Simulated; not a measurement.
# GeH₇NSSi: single points with varied inputs, part 2 of 2

Gaussian basis; the settings change from run to run. Earlier steps stand in the parts before.

## Step 6: CAM-B3LYP/def2-TZVPD

Options: charge +1, multiplicity 2, the search for lower states set to off.

in.yaml reads:

```yaml
crystal:
  periodic: [false, false, false]
  atoms:
    - {symbol: N, position_ang: [-0.947181, 1.956904, 0.044923]}
    - {symbol: Si, position_ang: [-0.851082, 0.276027, -0.310388]}
    - {symbol: Ge, position_ang: [1.304808, -0.576432, 0.239752]}
    - {symbol: S, position_ang: [1.322821, -2.767948, -0.213731]}
    - {symbol: H, position_ang: [-1.843433, 2.376925, 0.232238]}
    - {symbol: H, position_ang: [-0.328894, 2.612344, -0.404644]}
    - {symbol: H, position_ang: [-1.120048, -0.112835, -1.726766]}
    - {symbol: H, position_ang: [-1.859038, -0.408071, 0.543539]}
    - {symbol: H, position_ang: [1.699653, -0.347985, 1.712230]}
    - {symbol: H, position_ang: [2.428817, -0.020508, -0.653932]}
    - {symbol: H, position_ang: [0.258877, -3.045423, 0.557577]}
basis:
  gaussian: {orbitals: def2-TZVPD}
total_charge: 1
magnetization: {spin_polarized: true, initial_magnetization: 1}
hamiltonian: {xc: {name: CAM-B3LYP}}
scf: {lower_state_search: off}
```

Command:

```sh
$ dft run in.yaml --threads 4 --pin off --events-out ev --progress --plain --max-ram 10444MiB
```

The program printed (excerpt; [...] marks lines left out):

```text
Functional definition: CAM-B3LYP
  name "CAM-B3LYP"
  cite "Yanai, Tew & Handy, Chem. Phys. Lett. 393, 51 (2004) doi:10.1016/j.cplett.2004.06.011"
  cite "Iikura, Tsuneda, Yanai & Hirao, J. Chem. Phys. 115, 3540 (2001) doi:10.1063/1.1383587"
  cite "Becke, Phys. Rev. A 38, 3098 (1988) doi:10.1103/PhysRevA.38.3098"
  cite "Lee, Yang & Parr, Phys. Rev. B 37, 785 (1988) doi:10.1103/PhysRevB.37.785"
  cite "Vosko, Wilk & Nusair, Can. J. Phys. 58, 1200 (1980) doi:10.1139/p80-159"
[...]
  # Exact exchange under (alpha + beta erf(omega r))/r, Becke's under what is left of 1/r.
[...]
1530 factors; their error is unknown
587 factors; integrals over basis functions are off by at most 2.7e-5 eV
[...]
mean field -76832.08842463 eV, -2823.5271709450 hartree, gradient 5.2e-6 eV, S^2 0.762199; 0 other end points of the search recorded, 0 dependent functions left out
reference -76832.08858505 eV, -2823.5271768403 hartree; 38, 37 occupied and 205, 206 virtual orbitals, 1530 factors
Total energy: -76832.08858505 eV, -2823.5271768403 hartree
Checks for a lower state left out: stability, starts, cluster_reference, orbital_swaps, neighbouring_geometries, increment
```

Wall time 4.8 s (4 threads of Intel Xeon 6975P-C, shared host); peak memory 1.1 GiB.

⟨S²⟩ 0.762.

## Step 7: HSE06/cc-pVTZ-DK

Options: finite nuclei, D3(BJ) dispersion.

Edit in.yaml of step 6 so:

```diff
@@ -15,6 +15,3 @@
 basis:
-  gaussian: {orbitals: def2-TZVPD}
-total_charge: 1
-magnetization: {spin_polarized: true, initial_magnetization: 1}
-hamiltonian: {xc: {name: CAM-B3LYP}}
-scf: {lower_state_search: off}
+  gaussian: {orbitals: cc-pVTZ-DK, nuclear_model: gaussian}
+hamiltonian: {xc: {name: HSE06}, dispersion: d3bj}
```

The command is unchanged.

The program printed (excerpt; [...] marks lines left out):

```text
Functional definition: HSE06
  name "HSE06"
  cite "Heyd, Scuseria & Ernzerhof, J. Chem. Phys. 118, 8207 (2003) doi:10.1063/1.1564060"
  cite "Krukau, Vydrov, Izmaylov & Scuseria, J. Chem. Phys. 125, 224106 (2006) doi:10.1063/1.2404663"
  cite "Heyd & Scuseria, J. Chem. Phys. 120, 7274 (2004) doi:10.1063/1.1668634"
  cite "Ernzerhof & Perdew, J. Chem. Phys. 109, 3313 (1998) doi:10.1063/1.476928"
  cite "Perdew, Burke & Ernzerhof, Phys. Rev. Lett. 77, 3865 (1996) doi:10.1103/PhysRevLett.77.3865"
  parent pbe
[...]
  # The whole range is PBE's own exchange, as in plane waves. The composition of these papers is wPBEh.
[...]
1587 factors; their error is unknown
132 factors; integrals over basis functions are off by at most 6.1e-7 eV
[...]
mean field -77461.69335732 eV, -2846.6647254598 hartree, gradient 8.4e-5 eV, S^2 0.000000; 0 other end points of the search recorded, 0 dependent functions left out
reference -77461.69340304 eV, -2846.6647271402 hartree; 38, 38 occupied and 201, 201 virtual orbitals, 1587 factors
Total energy: -77461.90175739 eV, -2846.6723840212 hartree
Relativity: scalar
```

It took 2.2 s on 4 threads of Intel Xeon 6975P-C, shared host; peak memory 0.61 GiB.

## Step 8: BHLYP/cc-pVDZ

Options: atoms shaken by 0.03 Å.

in.yaml reads:

```yaml
crystal:
  periodic: [false, false, false]
  atoms:
    - {symbol: N, position_ang: [-0.949547, 1.914969, 0.006038]}
    - {symbol: Si, position_ang: [-0.884868, 0.316312, -0.246822]}
    - {symbol: Ge, position_ang: [1.339408, -0.505790, 0.274956]}
    - {symbol: S, position_ang: [1.288786, -2.826947, -0.257102]}
    - {symbol: H, position_ang: [-1.840923, 2.368084, 0.223373]}
    - {symbol: H, position_ang: [-0.367305, 2.617057, -0.419856]}
    - {symbol: H, position_ang: [-1.116583, -0.113050, -1.694504]}
    - {symbol: H, position_ang: [-1.807108, -0.431185, 0.576329]}
    - {symbol: H, position_ang: [1.682110, -0.350118, 1.690395]}
    - {symbol: H, position_ang: [2.423173, -0.059955, -0.620369]}
    - {symbol: H, position_ang: [0.253094, -3.035616, 0.597349]}
basis:
  gaussian: {orbitals: cc-pVDZ}
hamiltonian: {xc: {name: BHLYP}}
```

Launched as before.

The program printed:

```text
Functional definition: BHLYP
  name "BHLYP"
  cite "Becke, J. Chem. Phys. 98, 1372 (1993) doi:10.1063/1.464304"
  cite "Becke, Phys. Rev. A 38, 3098 (1988) doi:10.1103/PhysRevA.38.3098"
  cite "Lee, Yang & Parr, Phys. Rev. B 37, 785 (1988) doi:10.1103/PhysRevB.37.785"
  parameter a = 0.5
  exchange = (1 - a)*b88_x + a*exact_x
  correlation = lyp_c
1141 factors; integrals over basis functions are off by at most 1.3e-3 eV
mean field evaluation 1: about -76829.6540 eV, gradient 4.3e1 eV
mean field evaluation 2: about -76829.4978 eV, gradient 4.3e1 eV
mean field evaluation 4: about -76833.3813 eV, gradient 1.0e0 eV
mean field evaluation 8: about -76833.6199 eV, gradient 1.2e-1 eV
mean field evaluation 16: about -76833.6200 eV, gradient 5.7e-5 eV
mean field -76833.62000065 eV, -2823.5834553259 hartree, gradient 5.7e-5 eV, S^2 0.000000; 0 other end points of the search recorded, 0 dependent functions left out
reference -76833.62020534 eV, -2823.5834628478 hartree; 38, 38 occupied and 74, 74 virtual orbitals, 1141 factors
Total energy: -76833.62020534 eV, -2823.5834628478 hartree
```

Wall time 1.1 s (4 threads of Intel Xeon 6975P-C, shared host); peak memory 0.28 GiB.

## Step 9: BHLYP/6-31G*

This run has high accuracy.

in.yaml reads:

```yaml
crystal:
  periodic: [false, false, false]
  atoms:
    - {symbol: N, position_ang: [-0.947181, 1.956904, 0.044923]}
    - {symbol: Si, position_ang: [-0.851082, 0.276027, -0.310388]}
    - {symbol: Ge, position_ang: [1.304808, -0.576432, 0.239752]}
    - {symbol: S, position_ang: [1.322821, -2.767948, -0.213731]}
    - {symbol: H, position_ang: [-1.843433, 2.376925, 0.232238]}
    - {symbol: H, position_ang: [-0.328894, 2.612344, -0.404644]}
    - {symbol: H, position_ang: [-1.120048, -0.112835, -1.726766]}
    - {symbol: H, position_ang: [-1.859038, -0.408071, 0.543539]}
    - {symbol: H, position_ang: [1.699653, -0.347985, 1.712230]}
    - {symbol: H, position_ang: [2.428817, -0.020508, -0.653932]}
    - {symbol: H, position_ang: [0.258877, -3.045423, 0.557577]}
basis:
  gaussian: {orbitals: "6-31G*"}
hamiltonian: {xc: {name: BHLYP}}
accuracy: high
output: {forces: true}
```

Same command.

The program printed (excerpt; [...] marks lines left out):

```text
Functional definition: BHLYP
  name "BHLYP"
  cite "Becke, J. Chem. Phys. 98, 1372 (1993) doi:10.1063/1.464304"
  cite "Becke, Phys. Rev. A 38, 3098 (1988) doi:10.1103/PhysRevA.38.3098"
  cite "Lee, Yang & Parr, Phys. Rev. B 37, 785 (1988) doi:10.1103/PhysRevB.37.785"
[...]
2187 factors; integrals over basis functions are off by at most 8.7e-9 eV
[...]
mean field -76826.10218541 eV, -2823.3071807115 hartree, gradient 3.9e-8 eV, S^2 0.000000; 0 other end points of the search recorded, 0 dependent functions left out
[...]
reference -76826.10221800 eV, -2823.3071819091 hartree; 38, 38 occupied and 64, 64 virtual orbitals, 2187 factors
Total energy: -76826.10221800 eV, -2823.3071819091 hartree
Atom 0 at    -0.947181     1.956904     0.044923 Å, force    -0.046473     0.272911    -0.010334 eV/Å
Atom 1 at    -0.851082     0.276027    -0.310388 Å, force    -0.175654    -0.206423    -0.101118 eV/Å
Atom 2 at     1.304808    -0.576432     0.239752 Å, force     0.091927     0.195315     0.007019 eV/Å
Atom 3 at     1.322821    -2.767948    -0.213731 Å, force    -0.120152    -0.177193     0.104992 eV/Å
Atom 4 at    -1.843433     2.376925     0.232238 Å, force     0.149244    -0.056481    -0.042073 eV/Å
Atom 5 at    -0.328894     2.612344    -0.404644 Å, force    -0.115185    -0.094210     0.075956 eV/Å
Atom 6 at    -1.120048    -0.112835    -1.726766 Å, force     0.015284     0.050495     0.190548 eV/Å
Atom 7 at    -1.859038    -0.408071     0.543539 Å, force     0.123767     0.091235    -0.118804 eV/Å
Atom 8 at     1.699653    -0.347985     1.712230 Å, force    -0.011561    -0.025269    -0.061292 eV/Å
Atom 9 at     2.428817    -0.020508    -0.653932 Å, force    -0.036519    -0.011847     0.049842 eV/Å
Atom 10 at     0.258877    -3.045423     0.557577 Å, force     0.125321    -0.038533    -0.094737 eV/Å
Dipole moment:    -0.348853     0.603064     0.045345 e Å
```

Run time: 3.6 s. Hardware: 4 threads of Intel Xeon 6975P-C, shared host; peak memory 0.48 GiB.

Largest force 0.289 eV/Å, dipole 3.35 D.

## Step 10: HSE06/cc-pVTZ-DK

Options: unrestricted orbitals, the search for lower states set to off.

Edit in.yaml of step 9 so:

```diff
@@ -15,5 +15,6 @@
 basis:
-  gaussian: {orbitals: "6-31G*"}
-hamiltonian: {xc: {name: BHLYP}}
-accuracy: high
+  gaussian: {orbitals: cc-pVTZ-DK}
+magnetization: {spin_polarized: true, initial_magnetization: 0}
+hamiltonian: {xc: {name: HSE06}}
+scf: {lower_state_search: off}
 output: {forces: true}
```

Same command.

The program printed (excerpt; [...] marks lines left out):

```text
Functional definition: HSE06
  name "HSE06"
  cite "Heyd, Scuseria & Ernzerhof, J. Chem. Phys. 118, 8207 (2003) doi:10.1063/1.1564060"
  cite "Krukau, Vydrov, Izmaylov & Scuseria, J. Chem. Phys. 125, 224106 (2006) doi:10.1063/1.2404663"
  cite "Heyd & Scuseria, J. Chem. Phys. 120, 7274 (2004) doi:10.1063/1.1668634"
  cite "Ernzerhof & Perdew, J. Chem. Phys. 109, 3313 (1998) doi:10.1063/1.476928"
  cite "Perdew, Burke & Ernzerhof, Phys. Rev. Lett. 77, 3865 (1996) doi:10.1103/PhysRevLett.77.3865"
  parent pbe
[...]
  # The whole range is PBE's own exchange, as in plane waves. The composition of these papers is wPBEh.
[...]
1587 factors; their error is unknown
133 factors; integrals over basis functions are off by at most 6.1e-7 eV
[...]
Atom 2 at     1.304808    -0.576432     0.239752 Å, force     0.066662     0.105419     0.039135 eV/Å
Atom 3 at     1.322821    -2.767948    -0.213731 Å, force     0.070069    -0.034571    -0.042762 eV/Å
Atom 4 at    -1.843433     2.376925     0.232238 Å, force     0.019028    -0.003318    -0.017524 eV/Å
Atom 5 at    -0.328894     2.612344    -0.404644 Å, force    -0.028745    -0.009644     0.000346 eV/Å
Atom 6 at    -1.120048    -0.112835    -1.726766 Å, force     0.001160    -0.023321    -0.043652 eV/Å
Atom 7 at    -1.859038    -0.408071     0.543539 Å, force    -0.022657    -0.019058     0.026270 eV/Å
Atom 8 at     1.699653    -0.347985     1.712230 Å, force    -0.019503    -0.022671    -0.107820 eV/Å
Atom 9 at     2.428817    -0.020508    -0.653932 Å, force    -0.077476    -0.051082     0.070127 eV/Å
Atom 10 at     0.258877    -3.045423     0.557577 Å, force    -0.047110    -0.012443     0.036987 eV/Å
Dipole moment:    -0.305098     0.543211     0.039357 e Å
Checks for a lower state left out: stability, starts, cluster_reference, orbital_swaps, neighbouring_geometries, increment
```

Run time: 4.6 s. Hardware: 4 threads of Intel Xeon 6975P-C, shared host; peak memory 0.95 GiB.

Largest force 0.175 eV/Å, dipole 3.00 D, ⟨S²⟩ 0.000.

## Step 11: All runs side by side

| level | charge | multiplicity | geometry | functions | energy (eV) | time |
| --- | --- | --- | --- | --- | --- | --- |
| wB97X/def2-TZVPD | 1 | 2 | shaken | 243 | -76829.711 | 74 s |
| PBE0-DH/aug-pcseg-2 | -1 | 2 | relaxed | 366 | -76818.991 | 72 s |
| B2PLYP/cc-pVTZ-DK | 0 | 1 | relaxed | 239 | -77459.452 | 30 s |
| RPA/aug-cc-pVDZ | 0 | 1 | shaken | 176 | -76770.807 | 9 s |
| CAM-B3LYP/def2-TZVPD | 1 | 2 | relaxed | 243 | -76832.089 | 4.8 s |
| HSE06/cc-pVTZ-DK | 0 | 1 | relaxed | 239 | -77461.902 | 2.2 s |
| BHLYP/cc-pVDZ | 0 | 1 | shaken | 112 | -76833.620 | 1.1 s |
| BHLYP/6-31G* | 0 | 1 | relaxed | 102 | -76826.102 | 3.6 s |
| HSE06/cc-pVTZ-DK | 0 | 1 | relaxed | 239 | -77462.065 | 4.6 s |

## Step 12: Summary of results

What follows sums up all 2 parts.

| quantity | value |
| --- | --- |
| runs | 9 |
| quickest | BHLYP/cc-pVDZ, 1.1 s |
| slowest | wB97X/def2-TZVPD, 74 s |
| spread of total energies, same state and geometry | 636.0 eV |
| dipole, same state and geometry | 2.99 to 3.35 D |

**Reading.** Run time spans a factor of 70, from BHLYP/cc-pVDZ to wB97X/def2-TZVPD. The jobs differ in tasks and options as well as level. The totals spread over 636 eV; they can't be compared across methods or bases. Some of these runs are scalar-relativistic and others not, which shifts the totals of all-electron atoms past neon by eV; core potentials, where a basis has them, take the core out of the total altogether. At the PBE0-D4/def2-TZVP geometry and in the same state, runs without warnings or point charges leave forces up to 0.31 eV/Å (B2PLYP/cc-pVTZ-DK). At that geometry and state the dipole changes by 12 % between the lowest and highest value.
